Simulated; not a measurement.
# WSe2: random displacements

The task, for WSe2: see what random moves of the atoms cost.

Method: DFT PBEsol, scalar-relativistic, plane waves, PAW.

2 further runs of the same task are left out: 1 that didn't finish, 1 set aside as unsound or not needed. Runs told in other sessions of the task aren't counted.

## 1. The structure to begin with

Symmetry: P-6m2, No. 187, hexagonal system. Conventional cell: a = 3.270 Å, b = 3.270 Å, c = 16.661 Å, α = 90.00°, β = 90.00°, γ = 120.00°. Around W (site symmetry -6m2) lie 6 Se at 2.52 Å. Around Se (site symmetry 3m) lie 3 W at 2.52 Å.

Coordinates:

```cif
data_structure
_symmetry_space_group_name_H-M 'P-6m2'
_symmetry_Int_Tables_number 187
_cell_length_a 3.2703
_cell_length_b 3.2703
_cell_length_c 16.6612
_cell_angle_alpha 90.000
_cell_angle_beta 90.000
_cell_angle_gamma 120.000
_cell_volume 154.31
loop_
_atom_site_label
_atom_site_type_symbol
_atom_site_symmetry_multiplicity
_atom_site_Wyckoff_symbol
_atom_site_fract_x
_atom_site_fract_y
_atom_site_fract_z
_atom_site_occupancy
W1 W 1 a 0.00000 0.00000 0.00000 1
Se1 Se 2 h 0.33333 0.66667 0.10040 1
```

It goes back to an entry of the Materials Project, which need not be the stable form.

This cell was relaxed beforehand with the same method: volume 51.44 Å³/atom, gap on the mesh 1.69 eV.

## 2. The undisturbed cell

Input file input.yaml:

```yaml
crystal:
  lattice:
    - [3.2702526784, 0.0, 0.0]
    - [-1.6351263392, 2.8321218963, 0.0]
    - [0.0, 0.0, 16.6612170741]
  atoms:
    - { symbol: W, position: [0.0, 0.0, 0.0] }
    - { symbol: Se, position: [0.3333333333, 0.6666666667, 0.1003992715] }
    - { symbol: Se, position: [0.3333333333, 0.6666666667, 0.8996007285] }
basis:
  ecutwfc: 420
kpoints:
  mp_grid: { grid: [12, 12, 2] }
hamiltonian:
  xc: pbesol
scf:
  occupations: { method: gaussian, width: 0.05 }
output:
  forces: true
  stress: true
  eigenvalues: true
  write_density: true
  write_potential: true
  elf: true
  volumetric_format: npy
```

The run is started by

```sh
$ dft run input.yaml --threads 2 --pin off --max-ram 5120MiB --backend cpu --events-out ev --progress --plain --runs-dir out
```

Output, cut to the lines that bear on the results:

```text
Warning: RAYON_NUM_THREADS=2 ignored (pool sized by the plan → 2); use --threads N
[...]
Pseudopotentials: kind: paw
Pseudopotential: W, paw, valence charge 14, recommended cutoff 420 eV (normal), W.paw
Pseudopotential: Se, paw, valence charge 16, recommended cutoff 420 eV (normal), Se.paw
Functional definition: PBEsol
[...]
Crystal: 3 atoms, lattice volume = 154.312 Å³
Basis set: ecut = 420 eV, 3067 PW (Γ), exchange–correlation on 48×48×240 points (8 copies of the dense FFT grid, shifted against one another)
Bands: 28, of which v1, the nominal top of the filled ones, is band 23 counted from 1 (22 counted from 0)
Symmetry: 12 space group operations
Space group: P-6m2 (ITA 187), of the structure as read, at distance tolerance 5.4e-5 Å
k-points: 38 of 288 (time reversal used)
[...]
SCF iter   1: F=—  HF=-21106.723914 eV  |F-HF|=—  |Δ(HF+E_count)|=         —  Δρ=3.48e-3  dr2=2.37e-2  ethr=1.77e-3  ⟨swp⟩=8.6  Hψ=5085  notcnv=0
[...]
SCF iter   7: F=-21106.725278 eV  HF=-21106.725278 eV  |F-HF|=1.83e-8  |Δ(HF+E_count)|=   1.44e-7  Δρ=2.04e-6  dr2=4.24e-9  ethr=2.17e-10  ⟨swp⟩=18.1  Hψ=8814  notcnv=0
[...]
WARN: The output density's exchange-correlation potential varies sharply where the density is thin. Do not read a vacuum level from v_tot or v_xc, or from such a field of the output density. On a cell that repeats whose density bears no net charge and no dipole along the vacuum's axis use [...]
SCF converged after 7 iterations
Free energy (F): -21106.725278 eV
[...]
E sigma→0 (E₀):  -21106.725278 eV
Fermi energy:    2.657719 eV
[...]
--- Forces (eV/Å), atoms counted from 1 ---
  atom   1  W      0.00000000     0.00000000     0.00000000
  atom   2  Se    -0.00000000    -0.00000000    -0.00121309
  atom   3  Se    -0.00000000    -0.00000000     0.00121309
[...]
--- Stress (GPa, compression-positive) ---
       -0.004471       0.000000       0.000000
        0.000000      -0.004471       0.000000
        0.000000       0.000000      -0.004305
  P = ⅓ Tr σ = -0.0044 GPa (-0.044 kbar)
--- Band table (eV; the first three rows and the last of 38) ---
[...]
```

Wall time 8.9 s (2 threads of Arm Neoverse V2, shared host); peak memory 0.45 GiB.

Density in a lattice plane of the grid's cell (edges 3.27 and 16.66 Å, at 0.667 of the third edge), which holds Se.

Values in e/Å³, 12 rows by 6 columns:
```
 0.43  3.01 19.05  3.21  0.44  0.19
 0.08  0.24  0.38  0.24  0.08  0.03
 0.00  0.00  0.01  0.00  0.00  0.00
 0.00  0.00  0.00  0.00  0.00  0.00
 0.00  0.00  0.00  0.00  0.00  0.00
 0.00  0.00  0.00  0.00  0.00  0.00
 0.00  0.00  0.00  0.00  0.00  0.00
 0.00  0.00  0.00  0.00  0.00  0.00
 0.00  0.00  0.01  0.00  0.00  0.00
 0.08  0.24  0.38  0.24  0.08  0.03
 0.43  3.01 19.05  3.21  0.44  0.19
 0.51  0.26  0.23  0.25  0.47  0.91
```
Columns run along the first of these edges and rows up along the second, over one cell in 6 and 12 even steps from the bottom left corner. Atoms in the plane (fractional): Se at (0.33, 0.10), Se at (0.33, 0.90).

ELF in the same plane.

Values, 12 rows by 6 columns:
```
0.66 0.66 0.23 0.65 0.65 0.23
0.47 0.86 0.89 0.85 0.47 0.04
0.01 0.11 0.20 0.11 0.01 0.00
0.00 0.00 0.00 0.00 0.00 0.00
0.00 0.00 0.00 0.00 0.00 0.00
0.00 0.00 0.00 0.00 0.00 0.00
0.00 0.00 0.00 0.00 0.00 0.00
0.00 0.00 0.00 0.00 0.00 0.00
0.01 0.11 0.20 0.11 0.01 0.00
0.47 0.86 0.89 0.85 0.47 0.04
0.66 0.66 0.23 0.65 0.65 0.23
0.23 0.19 0.18 0.20 0.22 0.37
```
Columns run along the first of these edges and rows up along the second, over one cell in 6 and 12 even steps from the bottom left corner. Atoms in the plane (fractional): Se at (0.33, 0.10), Se at (0.33, 0.90).

Both are smooth fields of the valence electrons: close to the nuclei they are not physical.

The highest ELF values outside the cores: 0.90 beside Se, off the lines to its neighbours, 0.9 Å from Se; 0.79 on the Se–W line, 0.9 Å from Se; 0.50 between the atoms, 1.8 Å from W.

Reference values: F = -21106.7253 eV; pressure 0.00 GPa; largest force 0.001 eV/Å; gap on the mesh 1.69 eV.

## 3. Variant: ecutrho_ratio 8, occupations.method tetrahedron_uncorrected, width left out

input.yaml: that of step 2 with these lines changed.

```diff
@@ -11,2 +11,3 @@
   ecutwfc: 420
+  ecutrho_ratio: 8
 kpoints:
@@ -16,10 +17,6 @@
 scf:
-  occupations: { method: gaussian, width: 0.05 }
+  occupations: { method: tetrahedron_uncorrected }
 output:
   forces: true
+  eigenvalues: true
   stress: true
-  eigenvalues: true
-  write_density: true
-  write_potential: true
-  elf: true
-  volumetric_format: npy
```

The run is started by

```sh
$ dft run input.yaml --threads 2 --pin off --max-ram 5120MiB --backend cpu --events-out ev --progress --plain --runs-dir out
```

Output, cut to the lines that bear on the results:

```text
Warning: RAYON_NUM_THREADS=2 ignored (pool sized by the plan → 2); use --threads N
[...]
Pseudopotentials: kind: paw
Pseudopotential: W, paw, valence charge 14, recommended cutoff 420 eV (normal), W.paw
Pseudopotential: Se, paw, valence charge 16, recommended cutoff 420 eV (normal), Se.paw
Functional definition: PBEsol
[...]
Crystal: 3 atoms, lattice volume = 154.312 Å³
Basis set: ecut = 420 eV, 3067 PW (Γ), exchange–correlation on 64×64×320 points (8 copies of the dense FFT grid, shifted against one another)
Bands: 28, of which v1, the nominal top of the filled ones, is band 23 counted from 1 (22 counted from 0)
Symmetry: 12 space group operations
Space group: P-6m2 (ITA 187), of the structure as read, at distance tolerance 5.4e-5 Å
k-points: 38 of 288 (time reversal used)
[...]
SCF iter   1: F=—  HF=-21106.724723 eV  |F-HF|=—  |Δ(HF+E_count)|=         —  Δρ=3.52e-3  dr2=2.37e-2  ethr=1.77e-3  ⟨swp⟩=9.2  Hψ=5147  notcnv=0
[...]
SCF iter   7: F=-21106.725252 eV  HF=-21106.725252 eV  |F-HF|=8.72e-9  |Δ(HF+E_count)|=   1.49e-7  Δρ=2.07e-6  dr2=5.24e-9  ethr=2.17e-10  ⟨swp⟩=9.5  Hψ=4592  notcnv=0
[...]
SCF converged after 7 iterations
Free energy (F): -21106.725252 eV
[...]
E sigma→0 (E₀):  -21106.725252 eV
Fermi energy:    1.815074 eV
[...]
--- Forces (eV/Å), atoms counted from 1 ---
  atom   1  W      0.00000000     0.00000000     0.00000000
  atom   2  Se    -0.00000000    -0.00000000    -0.00122017
  atom   3  Se    -0.00000000    -0.00000000     0.00122017
[...]
--- Stress (GPa, compression-positive) ---
       -0.004472       0.000000      -0.000000
        0.000000      -0.004472      -0.000000
       -0.000000      -0.000000      -0.004306
  P = ⅓ Tr σ = -0.0044 GPa (-0.044 kbar)
--- Band table (eV; the first three rows and the last of 38) ---
[...]
```

Run time: 6.3 s. Hardware: 2 threads of Arm Neoverse V2, shared host; peak memory 0.51 GiB.

| run | ending | energy change | pressure (GPa) | gap (eV) | force (eV/Å) | cycles | time |
| --- | --- | --- | --- | --- | --- | --- | --- |
| step 2 | converged | 0 | 0.0 | 1.69 | 0.00 | 7 | 8.9 s |
| variant | converged | 0.0 meV/atom (σ→0) | 0.0 | 1.69 | 0.00 | 7 | 6.3 s |

Changing the numerical grids and smearing hardly moves the energy: 0.0 meV/atom.

## 4. Setting up random displacements

All atoms are moved at random with no net shift, in some cells together with a random strain.

## 5. rms move = 0.071 Å

Input file input.yaml:

```yaml
crystal:
  lattice:
    - [3.2702526784, 0.0, 0.0]
    - [-1.6351263392, 2.8321218963, 0.0]
    - [0.0, 0.0, 16.6612170741]
  atoms:
    - { symbol: W, position: [0.0038004474, 0.0239604559, -0.0017620831] }
    - { symbol: Se, position: [0.3449412316, 0.6680281832, 0.1031835246] }
    - { symbol: Se, position: [0.3179249877, 0.6413446942, 0.8985785585] }
basis:
  ecutwfc: 420
kpoints:
  mp_grid: { grid: [12, 12, 2] }
hamiltonian:
  xc: pbesol
scf:
  occupations: { method: gaussian, width: 0.05 }
output:
  forces: true
  stress: true
  eigenvalues: true
```

The run is started by

```sh
$ dft run input.yaml --threads 2 --pin off --max-ram 5120MiB --backend cpu --events-out ev --progress --plain --runs-dir out
```

Output, cut to the lines that bear on the results:

```text
Warning: RAYON_NUM_THREADS=2 ignored (pool sized by the plan → 2); use --threads N
[...]
Pseudopotentials: kind: paw
Pseudopotential: W, paw, valence charge 14, recommended cutoff 420 eV (normal), W.paw
Pseudopotential: Se, paw, valence charge 16, recommended cutoff 420 eV (normal), Se.paw
Functional definition: PBEsol
[...]
Crystal: 3 atoms, lattice volume = 154.312 Å³
Basis set: ecut = 420 eV, 3067 PW (Γ), exchange–correlation on 48×48×240 points (8 copies of the dense FFT grid, shifted against one another)
Bands: 28, of which v1, the nominal top of the filled ones, is band 23 counted from 1 (22 counted from 0)
Symmetry: 1 space group operations
Space group: P1 (ITA 1), of the structure as read, at distance tolerance 5.4e-5 Å
k-points: 148 of 288 (time reversal used)
[...]
SCF iter   1: F=—  HF=-21106.549639 eV  |F-HF|=—  |Δ(HF+E_count)|=         —  Δρ=3.44e-3  dr2=2.08e-2  ethr=1.77e-3  ⟨swp⟩=8.6  Hψ=20157  notcnv=0
[...]
SCF iter   8: F=-21106.551252 eV  HF=-21106.551252 eV  |F-HF|=2.05e-8  |Δ(HF+E_count)|=   1.41e-7  Δρ=3.38e-6  dr2=1.80e-8  ethr=2.17e-10  ⟨swp⟩=8.2  Hψ=19409  notcnv=0
[...]
SCF converged after 8 iterations
Free energy (F): -21106.551252 eV
[...]
E sigma→0 (E₀):  -21106.551252 eV
Fermi energy:    2.581457 eV
[...]
--- Forces (eV/Å), atoms counted from 1 ---
  atom   1  W      0.65000766    -1.91990520     1.36939043
  atom   2  Se    -0.46599230     0.50036751    -1.02921903
  atom   3  Se    -0.18401668     1.41954353    -0.34016750
[...]
--- Stress (GPa, compression-positive) ---
       -1.210853       0.237427      -0.528729
        0.237427       0.271656      -1.538884
       -0.528729      -1.538884      -1.282091
  P = ⅓ Tr σ = -0.7404 GPa (-7.404 kbar)
--- Band table (eV; the first three rows and the last of 148) ---
[... band rows left out ...]
[...]
```

Run time: 24 s. Hardware: 2 threads of Arm Neoverse V2, shared host; peak memory 0.72 GiB.

## 6. Point rms move = 0.035 Å

Input file input.yaml:

```yaml
crystal:
  lattice:
    - [3.4524334418, 0.1297775408, -0.1561259766]
    - [-1.6138260737, 2.9864813551, 0.1924791753]
    - [-0.7954274619, 0.673104124, 16.9754614163]
  atoms:
    - { symbol: W, position: [-0.0077170293, 0.0013080644, 0.0009322183] }
    - { symbol: Se, position: [0.3300132356, 0.6611992134, 0.0983916775] }
    - { symbol: Se, position: [0.3443704604, 0.6708260555, 0.9006761041] }
basis:
  ecutwfc: 420
kpoints:
  mp_grid: { grid: [12, 12, 2] }
hamiltonian:
  xc: pbesol
scf:
  occupations: { method: gaussian, width: 0.05 }
output:
  forces: true
  stress: true
  eigenvalues: true
```

The run is started by

```sh
$ dft run input.yaml --threads 2 --pin off --max-ram 5120MiB --backend cpu --events-out ev --progress --plain --runs-dir out
```

Output, cut to the lines that bear on the results:

```text
Warning: RAYON_NUM_THREADS=2 ignored (pool sized by the plan → 2); use --threads N
[...]
Pseudopotentials: kind: paw
Pseudopotential: W, paw, valence charge 14, recommended cutoff 420 eV (normal), W.paw
Pseudopotential: Se, paw, valence charge 16, recommended cutoff 420 eV (normal), Se.paw
Functional definition: PBEsol
[...]
Crystal: 3 atoms, lattice volume = 177.915 Å³
Basis set: ecut = 420 eV, 3475 PW (Γ), exchange–correlation on 48×48×240 points (8 copies of the dense FFT grid, shifted against one another)
Bands: 28, of which v1, the nominal top of the filled ones, is band 23 counted from 1 (22 counted from 0)
Symmetry: 1 space group operations
Space group: P1 (ITA 1), of the structure as read, at distance tolerance 5.6e-5 Å
k-points: 148 of 288 (time reversal used)
[...]
SCF iter   1: F=—  HF=-21105.929803 eV  |F-HF|=—  |Δ(HF+E_count)|=         —  Δρ=3.42e-3  dr2=2.96e-2  ethr=1.77e-3  ⟨swp⟩=8.4  Hψ=19550  notcnv=0
[...]
SCF iter   8: F=-21105.931816 eV  HF=-21105.931816 eV  |F-HF|=1.98e-8  |Δ(HF+E_count)|=   8.49e-7  Δρ=2.99e-6  dr2=4.32e-8  ethr=2.17e-10  ⟨swp⟩=5.5  Hψ=18718  notcnv=0
[...]
SCF converged after 8 iterations
Free energy (F): -21105.931816 eV
[...]
E sigma→0 (E₀):  -21105.931816 eV
Fermi energy:    1.402007 eV
[...]
--- Forces (eV/Å), atoms counted from 1 ---
  atom   1  W     -0.25989498     0.30157219    -0.90108301
  atom   2  Se     1.25574492    -0.88097746    -0.42092107
  atom   3  Se    -0.99584867     0.57940547     1.32197240
[...]
--- Stress (GPa, compression-positive) ---
       -4.420103      -1.685606       3.524731
       -1.685606      -5.373086      -2.324310
        3.524731      -2.324310      -2.898968
  P = ⅓ Tr σ = -4.2307 GPa (-42.307 kbar)
--- Band table (eV; the first three rows and the last of 148) ---
[... band rows left out ...]
[...]
```

Wall time 29 s (2 threads of Arm Neoverse V2, shared host); peak memory 0.78 GiB.

## 7. At rms move = 0.249 Å

Input file input.yaml:

```yaml
crystal:
  lattice:
    - [3.2702526784, 0.0, 0.0]
    - [-1.6351263392, 2.8321218963, 0.0]
    - [0.0, 0.0, 16.6612170741]
  atoms:
    - { symbol: W, position: [-0.0174993367, 0.0221057756, 0.0076399376] }
    - { symbol: Se, position: [0.4285024083, 0.6704201768, 0.0933615378] }
    - { symbol: Se, position: [0.255663595, 0.640807381, 0.8989985246] }
basis:
  ecutwfc: 420
kpoints:
  mp_grid: { grid: [12, 12, 2] }
hamiltonian:
  xc: pbesol
scf:
  occupations: { method: gaussian, width: 0.05 }
output:
  forces: true
  stress: true
  eigenvalues: true
```

The run is started by

```sh
$ dft run input.yaml --threads 2 --pin off --max-ram 5120MiB --backend cpu --events-out ev --progress --plain --runs-dir out
```

Output, cut to the lines that bear on the results:

```text
Warning: RAYON_NUM_THREADS=2 ignored (pool sized by the plan → 2); use --threads N
[...]
Pseudopotentials: kind: paw
Pseudopotential: W, paw, valence charge 14, recommended cutoff 420 eV (normal), W.paw
Pseudopotential: Se, paw, valence charge 16, recommended cutoff 420 eV (normal), Se.paw
Functional definition: PBEsol
[...]
Crystal: 3 atoms, lattice volume = 154.312 Å³
Basis set: ecut = 420 eV, 3067 PW (Γ), exchange–correlation on 48×48×240 points (8 copies of the dense FFT grid, shifted against one another)
Bands: 28, of which v1, the nominal top of the filled ones, is band 23 counted from 1 (22 counted from 0)
Symmetry: 1 space group operations
Space group: P1 (ITA 1), of the structure as read, at distance tolerance 5.4e-5 Å
k-points: 148 of 288 (time reversal used)
[...]
SCF iter   1: F=—  HF=-21104.804102 eV  |F-HF|=—  |Δ(HF+E_count)|=         —  Δρ=4.01e-3  dr2=4.36e-2  ethr=1.77e-3  ⟨swp⟩=8.7  Hψ=20991  notcnv=0
[...]
SCF iter   8: F=-21104.802049 eV  HF=-21104.802049 eV  |F-HF|=6.57e-9  |Δ(HF+E_count)|=   5.32e-7  Δρ=4.31e-6  dr2=1.66e-8  ethr=2.17e-10  ⟨swp⟩=9.2  Hψ=20468  notcnv=0
[...]
SCF converged after 8 iterations
Free energy (F): -21104.802049 eV
[...]
E sigma→0 (E₀):  -21104.802049 eV
Fermi energy:    2.573620 eV
[...]
--- Forces (eV/Å), atoms counted from 1 ---
  atom   1  W      5.41413530     0.53647588    -8.51127807
  atom   2  Se    -5.77370307    -1.48967351     7.44154904
  atom   3  Se     0.35958501     0.95320200     1.06971932
[...]
--- Stress (GPa, compression-positive) ---
        3.783632       4.837317      -9.237553
        4.837317       5.493098      -4.000431
       -9.237552      -4.000430       9.024321
  P = ⅓ Tr σ = 6.1004 GPa (61.004 kbar)
--- Band table (eV; the first three rows and the last of 148) ---
[... band rows left out ...]
[...]
```

It took 26 s on 2 threads of Arm Neoverse V2, shared host; peak memory 0.72 GiB.

## 8. Point rms move = 0.104 Å

Input file input.yaml:

```yaml
crystal:
  lattice:
    - [3.7137827108, -0.1066737754, 0.1234621904]
    - [-1.9492735548, 3.0177805276, 0.0836412524]
    - [0.6290126659, 0.8552175117, 17.7412949781]
  atoms:
    - { symbol: W, position: [-0.006424855, -0.0075456062, -9.09386e-05] }
    - { symbol: Se, position: [0.2987818336, 0.661667167, 0.1038208354] }
    - { symbol: Se, position: [0.3743096881, 0.6792117725, 0.8962701033] }
basis:
  ecutwfc: 420
kpoints:
  mp_grid: { grid: [12, 12, 2] }
hamiltonian:
  xc: pbesol
scf:
  occupations: { method: gaussian, width: 0.05 }
output:
  forces: true
  stress: true
  eigenvalues: true
```

The run is started by

```sh
$ dft run input.yaml --threads 2 --pin off --max-ram 5120MiB --backend cpu --events-out ev --progress --plain --runs-dir out
```

Output, cut to the lines that bear on the results:

```text
Warning: RAYON_NUM_THREADS=2 ignored (pool sized by the plan → 2); use --threads N
[...]
Pseudopotentials: kind: paw
Pseudopotential: W, paw, valence charge 14, recommended cutoff 420 eV (normal), W.paw
Pseudopotential: Se, paw, valence charge 16, recommended cutoff 420 eV (normal), Se.paw
Functional definition: PBEsol
[...]
Crystal: 3 atoms, lattice volume = 194.433 Å³
Basis set: ecut = 420 eV, 3767 PW (Γ), exchange–correlation on 50×50×240 points (8 copies of the dense FFT grid, shifted against one another)
Bands: 28, of which v1, the nominal top of the filled ones, is band 23 counted from 1 (22 counted from 0)
Symmetry: 1 space group operations
Space group: P1 (ITA 1), of the structure as read, at distance tolerance 5.8e-5 Å
k-points: 148 of 288 (time reversal used)
[...]
SCF iter   1: F=—  HF=-21105.014687 eV  |F-HF|=—  |Δ(HF+E_count)|=         —  Δρ=3.45e-3  dr2=4.79e-2  ethr=1.77e-3  ⟨swp⟩=7.4  Hψ=18982  notcnv=0
[...]
SCF iter   8: F=-21105.015323 eV  HF=-21105.015323 eV  |F-HF|=6.21e-8  |Δ(HF+E_count)|=   8.45e-7  Δρ=4.42e-6  dr2=4.60e-8  ethr=2.17e-10  ⟨swp⟩=5.1  Hψ=19916  notcnv=0
[...]
SCF converged after 8 iterations
Free energy (F): -21105.015323 eV
[...]
E sigma→0 (E₀):  -21105.015323 eV
Fermi energy:    0.976849 eV
[...]
--- Forces (eV/Å), atoms counted from 1 ---
  atom   1  W     -0.02924073     0.22454905     0.18643350
  atom   2  Se     0.04325011    -0.57994252    -3.09260131
  atom   3  Se    -0.01400559     0.35539857     2.90615453
[...]
--- Stress (GPa, compression-positive) ---
       -8.730792       1.035448      -0.164323
        1.035448      -6.063535      -1.682299
       -0.164323      -1.682299      -9.158007
  P = ⅓ Tr σ = -7.9841 GPa (-79.841 kbar)
--- Band table (eV; the first three rows and the last of 148) ---
[... band rows left out ...]
[...]
```

Run time: 29 s. Hardware: 2 threads of Arm Neoverse V2, shared host; peak memory 0.82 GiB.

## 9. All points together

Collected from the runs (energy zero: the undisturbed cell):

```csv
rms move (Å),ΔE (meV/atom),largest force (eV/Å),shortest distance (Å),pressure (GPa),gap on the mesh (eV)
0.000,0.0,0.00,2.52,0.0,1.69
0.035,264.5,1.75,2.42,-4.2,0.98
0.071,58.0,2.45,2.41,-0.7,1.43
0.104,570.0,3.15,2.60,-8.0,1.07
0.249,641.1,10.10,2.14,6.1,0.88
```

## 10. Results

```
                                                                                                     quantity                                     value
                                                                                               costliest cell  641.1 meV/atom at an rms move of 0.249 Å
step 3, run with ecutrho_ratio 8, occupations.method tetrahedron_uncorrected, width left out (against step 2)                              0.0 meV/atom
```

The cost runs from 58.0 to 641.1 meV/atom. Energy over the square of the rms move lies between 10.3 and 215.9 eV/Å² per atom; a harmonic solid under isotropic random moves would keep it roughly constant, while strain and close contacts change it. The gap on the mesh stays between 0.88 and 1.69 eV. These runs have no spin-orbit coupling; with W it would split and shift bands. The cell holds empty space of several Å, a single layer or slab in vacuum, so volume, pressure and the long edge depend on that space.
